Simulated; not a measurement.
# InH3+ (quartet): one geometry, many settings

Aim: run InH3+ (quartet) at one geometry under a spread of methods and options, and see what each costs and gives.

The runs use an electronic-structure code, Gaussian basis; the settings change from run to run.

25 further runs of the same task are left out: 6 for a known fault of the program, 7 that didn't finish, 12 set aside as unsound or not needed.

## 1. What is computed

The geometry is a PBE0/def2-TZVP stationary point (not a proven minimum) of the parent state, kept for this charge and spin. No spin-orbit coupling is included. Elements past krypton take def2 core potentials.

4 atoms, charge 1, spin multiplicity 4.

Atoms are counted from 1 here; the program's logs count them from 0.

Bond lengths: In1–H2 1.760 Å, H3–H4 0.769 Å.

## 2. CASSCF(5,5)/def2-SVP

in.yaml reads:

```yaml
crystal:
  periodic: [false, false, false]
  atoms:
    - {symbol: In, position_ang: [0.000000, 0.017034, -0.038458]}
    - {symbol: H, position_ang: [0.000000, -1.726316, -0.276632]}
    - {symbol: H, position_ang: [0.384545, -0.107040, 2.328746]}
    - {symbol: H, position_ang: [-0.384545, -0.107040, 2.328746]}
basis:
  gaussian: {orbitals: def2-SVP}
total_charge: 1
magnetization: {spin_polarized: false, initial_magnetization: 3}
correlation: {active_space: {window: {electrons: 5, orbitals: 5}, states: [{multiplicity: 4, weights: [1, 1, 1, 0.5]}, {multiplicity: 6, weights: [1]}], root: 0}}
output: {forces: true}
```

Started as:

```bash
> dft run in.yaml --threads 1 --pin off --events-out ev --progress --plain --max-ram 2393MiB
```

Standard output:

```text
Functional definition: HF
  name "HF"
  cite "Fock, Z. Phys. 61, 126 (1930) doi:10.1007/BF01340294"
  parent pbe
  exchange = exact_x
  correlation = 0
875 factors; integrals over basis functions are off by at most 2.3e-7 eV
mean field evaluation 1: about -5180.8629 eV, gradient 8.7e0 eV
mean field evaluation 2: about -5180.8971 eV, gradient 8.7e0 eV
mean field evaluation 4: about -5182.6807 eV, gradient 1.2e0 eV
mean field evaluation 8: about -5182.6995 eV, gradient 1.0e-1 eV
mean field evaluation 16: about -5182.5948 eV, gradient 1.3e0 eV
mean field evaluation 32: about -5181.5901 eV, gradient 8.2e-1 eV
mean field -5182.69959008 eV, -190.4606969756 hartree, gradient 5.5e-6 eV, S^2 3.750000; 4 other end points of the search recorded, 0 dependent functions left out
reference -5182.69959008 eV, -190.4606969756 hartree; 13, 10 occupied and 28, 31 virtual orbitals, 875 factors
state -5182.39654732 eV, -190.4495603595 hartree
state -5181.31784144 eV, -190.4099186494 hartree
state -5176.74895795 eV, -190.2420152783 hartree
state -5176.15978239 eV, -190.2203634756 hartree
state -5172.41368223 eV, -190.0826968339 hartree
the calculation of the forces begins
Total energy: -5182.39654732 eV, -190.4495603595 hartree
Atom 0 at     0.000000     0.017034    -0.038458 Å, force    -0.000000     3.850544     0.487690 eV/Å
Atom 1 at     0.000000    -1.726316    -0.276632 Å, force     0.000000    -3.804107    -0.454278 eV/Å
Atom 2 at     0.384545    -0.107040     2.328746 Å, force    -1.893513    -0.023219    -0.016706 eV/Å
Atom 3 at    -0.384545    -0.107040     2.328746 Å, force     1.893513    -0.023219    -0.016706 eV/Å
Dipole moment:    -0.000000    -0.459287     0.144468 e Å
```

Run time: 4.7 s. Hardware: 1 thread of Intel Xeon at 2.50GHz, shared host.

From the report: 25 determinants; active occupations (of the averaged states) 1.65, 1.10, 0.81, 0.78, 0.66.

## 3. CCSD on ROHF/def2-SVP

in.yaml reads:

```yaml
crystal:
  periodic: [false, false, false]
  atoms:
    - {symbol: In, position_ang: [0.000000, 0.017034, -0.038458]}
    - {symbol: H, position_ang: [0.000000, -1.726316, -0.276632]}
    - {symbol: H, position_ang: [0.384545, -0.107040, 2.328746]}
    - {symbol: H, position_ang: [-0.384545, -0.107040, 2.328746]}
basis:
  gaussian: {orbitals: def2-SVP, fitting: {mean_field: def2-universal-jkfit}}
total_charge: 1
magnetization: {spin_polarized: false, initial_magnetization: 3}
correlation: {method: ccsd, electrons: outside_noble_gas}
output: {forces: true}
```

The command is unchanged.

Standard output:

```text
Functional definition: HF
  name "HF"
  cite "Fock, Z. Phys. 61, 126 (1930) doi:10.1007/BF01340294"
  parent pbe
  exchange = exact_x
  correlation = 0
272 factors; integrals over basis functions are off by at most 4.1e-1 eV
mean field evaluation 1: about -5180.8942 eV, gradient 8.7e0 eV
mean field evaluation 2: about -5182.4669 eV, gradient 3.5e0 eV
mean field evaluation 4: about -5182.6976 eV, gradient 3.6e-1 eV
mean field evaluation 8: about -5180.8945 eV, gradient 8.7e0 eV
mean field evaluation 16: about -5182.0199 eV, gradient 3.2e0 eV
mean field evaluation 32: about -5181.4810 eV, gradient 1.4e-2 eV
mean field evaluation 64: about -5179.1281 eV, gradient 2.8e0 eV
mean field -5182.69908056 eV, -190.4606782510 hartree, gradient 1.7e-6 eV, S^2 3.750000; 4 other end points of the search recorded, 0 dependent functions left out
mean field evaluation 96: about -5182.7490 eV, gradient 2.6e-1 eV
determinant -5182.69908056 eV, -190.4606782510 hartree, with singles and doubles -5183.90954196 eV, -190.5051618868 hartree
determinant -5181.48096639 eV, -190.4159133810 hartree, with singles and doubles -5182.73940941 eV, -190.4621603087 hartree
9 core orbitals not correlated: weight in the atoms' cores, before any rotation towards them, 0.984 or more for the frozen orbitals, at most 0.012 for the correlated occupied ones
reference -5182.69908056 eV, -190.4606782510 hartree; 4, 1 occupied and 28, 31 virtual orbitals, 272 factors
second order -0.89364157 eV of doubles, -0.00326841 eV of singles
cycle   1  -1.19557439 eV  change   -9.9e-2 eV  update   1.5e-2
cycle   2  -1.20028324 eV  change   -4.7e-3 eV  update   5.6e-3
cycle   3  -1.20414542 eV  change   -3.9e-3 eV  update   2.8e-3
cycle   4  -1.20516996 eV  change   -1.0e-3 eV  update   1.4e-3
cycle   5  -1.20515786 eV  change    1.2e-5 eV  update   6.2e-4
cycle   6  -1.20518316 eV  change   -2.5e-5 eV  update   2.3e-4
cycle   7  -1.20524605 eV  change   -6.3e-5 eV  update   7.4e-5
cycle   8  -1.20526400 eV  change   -1.8e-5 eV  update   2.2e-5
cycle   9  -1.20526556 eV  change   -1.6e-6 eV  update   6.9e-6
cycle  10  -1.20526565 eV  change   -9.1e-8 eV  update   2.8e-6
cycle  11  -1.20526543 eV  change    2.2e-7 eV  update   1.1e-6
cycle  12  -1.20526537 eV  change    6.0e-8 eV  update   3.9e-7
the calculation of the forces begins
Total energy: -5183.90434593 eV, -190.5049709365 hartree
Atom 0 at     0.000000     0.017034    -0.038458 Å, force     0.000000     3.695582     0.755929 eV/Å
Atom 1 at     0.000000    -1.726316    -0.276632 Å, force     0.000000    -3.592150    -0.319230 eV/Å
Atom 2 at     0.384545    -0.107040     2.328746 Å, force     0.518762    -0.051716    -0.218350 eV/Å
Atom 3 at    -0.384545    -0.107040     2.328746 Å, force    -0.518762    -0.051716    -0.218350 eV/Å
Dipole moment:    -0.000000    -0.423656     0.151034 e Å
```

It took 4 s on 1 thread of Intel Xeon at 2.50GHz, shared host.

From the report: correlation -1.2053 eV; T1 0.013; largest double amplitude 0.04.

## 4. CASSCF(3,6)/def2-SVP

Changes to in.yaml since step 3:

```diff
@@ -8,6 +8,6 @@
 basis:
-  gaussian: {orbitals: def2-SVP, fitting: {mean_field: def2-universal-jkfit}}
+  gaussian: {orbitals: def2-SVP}
 total_charge: 1
 magnetization: {spin_polarized: false, initial_magnetization: 3}
-correlation: {method: ccsd, electrons: outside_noble_gas}
+correlation: {active_space: {window: {electrons: 3, orbitals: 6}}}
 output: {forces: true}
```

Same command.

Standard output:

```text
Functional definition: HF
  name "HF"
  cite "Fock, Z. Phys. 61, 126 (1930) doi:10.1007/BF01340294"
  parent pbe
  exchange = exact_x
  correlation = 0
494 factors; integrals over basis functions are off by at most 5.5e-4 eV
mean field evaluation 1: about -5180.8859 eV, gradient 8.7e0 eV
mean field evaluation 2: about -5180.8933 eV, gradient 8.7e0 eV
mean field evaluation 4: about -5182.6857 eV, gradient 1.2e0 eV
mean field evaluation 8: about -5182.6995 eV, gradient 1.1e-4 eV
mean field evaluation 16: about -5182.6969 eV, gradient 3.3e-1 eV
mean field -5182.69952723 eV, -190.4606946659 hartree, gradient 5.6e-7 eV, S^2 3.750000; 4 other end points of the search recorded, 0 dependent functions left out
reference -5182.69952723 eV, -190.4606946659 hartree; 13, 10 occupied and 28, 31 virtual orbitals, 494 factors
state -5182.76840236 eV, -190.4632257803 hartree
the calculation of the forces begins
Total energy: -5182.76840236 eV, -190.4632257803 hartree
Atom 0 at     0.000000     0.017034    -0.038458 Å, force    -0.000000     3.739000     0.594879 eV/Å
Atom 1 at     0.000000    -1.726316    -0.276632 Å, force    -0.000000    -3.635625    -0.338047 eV/Å
Atom 2 at     0.384545    -0.107040     2.328746 Å, force    -0.113852    -0.051688    -0.128416 eV/Å
Atom 3 at    -0.384545    -0.107040     2.328746 Å, force     0.113852    -0.051688    -0.128416 eV/Å
Dipole moment:     0.000000    -0.427097     0.152075 e Å
```

Run time: 4.4 s. Hardware: 1 thread of Intel Xeon at 2.50GHz, shared host.

From the report: 20 determinants; active occupations 1.00, 1.00, 1.00, 0.00, 0.00, 0.00.

## 5. CISDT/def2-SVP

Changes to in.yaml since step 4:

```diff
@@ -11,3 +11,2 @@
 magnetization: {spin_polarized: false, initial_magnetization: 3}
-correlation: {active_space: {window: {electrons: 3, orbitals: 6}}}
-output: {forces: true}
+correlation: {active_space: {ras: {orbitals: [1, 3, 28], electrons: 5, max_holes: 3, max_particles: 3}, fixed_orbitals: true}}
```

Same command.

Standard output:

```text
Functional definition: HF
  name "HF"
  cite "Fock, Z. Phys. 61, 126 (1930) doi:10.1007/BF01340294"
  parent pbe
  exchange = exact_x
  correlation = 0
494 factors; integrals over basis functions are off by at most 5.5e-4 eV
mean field evaluation 1: about -5180.8859 eV, gradient 8.7e0 eV
mean field evaluation 2: about -5180.8933 eV, gradient 8.7e0 eV
mean field evaluation 4: about -5182.6857 eV, gradient 1.2e0 eV
mean field evaluation 8: about -5182.6995 eV, gradient 1.1e-4 eV
mean field evaluation 16: about -5182.6969 eV, gradient 3.3e-1 eV
mean field -5182.69952723 eV, -190.4606946659 hartree, gradient 5.6e-7 eV, S^2 3.750000; 4 other end points of the search recorded, 0 dependent functions left out
reference -5182.69952723 eV, -190.4606946659 hartree; 13, 10 occupied and 28, 31 virtual orbitals, 494 factors
state -5183.90940968 eV, -190.5051570257 hartree
Total energy: -5183.90940968 eV, -190.5051570257 hartree
```

Wall time 6.5 s (1 thread of Intel Xeon at 2.50GHz, shared host).

From the report: 64,437 determinants.

## 6. CISD/def2-TZVP

Changes to in.yaml since step 5:

```diff
@@ -8,5 +8,5 @@
 basis:
-  gaussian: {orbitals: def2-SVP}
+  gaussian: {orbitals: def2-TZVP}
 total_charge: 1
 magnetization: {spin_polarized: false, initial_magnetization: 3}
-correlation: {active_space: {ras: {orbitals: [1, 3, 28], electrons: 5, max_holes: 3, max_particles: 3}, fixed_orbitals: true}}
+correlation: {active_space: {ras: {orbitals: [1, 3, 55], electrons: 5, max_holes: 2, max_particles: 2}, fixed_orbitals: true}}
```

The command is unchanged.

Standard output:

```text
Functional definition: HF
  name "HF"
  cite "Fock, Z. Phys. 61, 126 (1930) doi:10.1007/BF01340294"
  parent pbe
  exchange = exact_x
  correlation = 0
639 factors; integrals over basis functions are off by at most 8.8e-4 eV
mean field evaluation 1: about -5181.0141 eV, gradient 1.1e1 eV
mean field evaluation 2: about -5181.0187 eV, gradient 1.1e1 eV
mean field evaluation 4: about -5182.9310 eV, gradient 2.0e0 eV
mean field evaluation 8: about -5182.9912 eV, gradient 1.6e-1 eV
mean field evaluation 16: about -5182.3296 eV, gradient 3.8e0 eV
mean field evaluation 32: about -5182.9914 eV, gradient 4.7e-6 eV
mean field -5182.99143460 eV, -190.4714220637 hartree, gradient 4.7e-6 eV, S^2 3.750000; 4 other end points of the search recorded, 0 dependent functions left out
reference -5182.99143460 eV, -190.4714220637 hartree; 13, 10 occupied and 55, 58 virtual orbitals, 639 factors
state -5184.28849879 eV, -190.5190882936 hartree
Total energy: -5184.28849879 eV, -190.5190882936 hartree
```

Wall time 9 s (1 thread of Intel Xeon at 2.50GHz, shared host).

From the report: 24,603 determinants.

(Continued in part 2 of 2.)
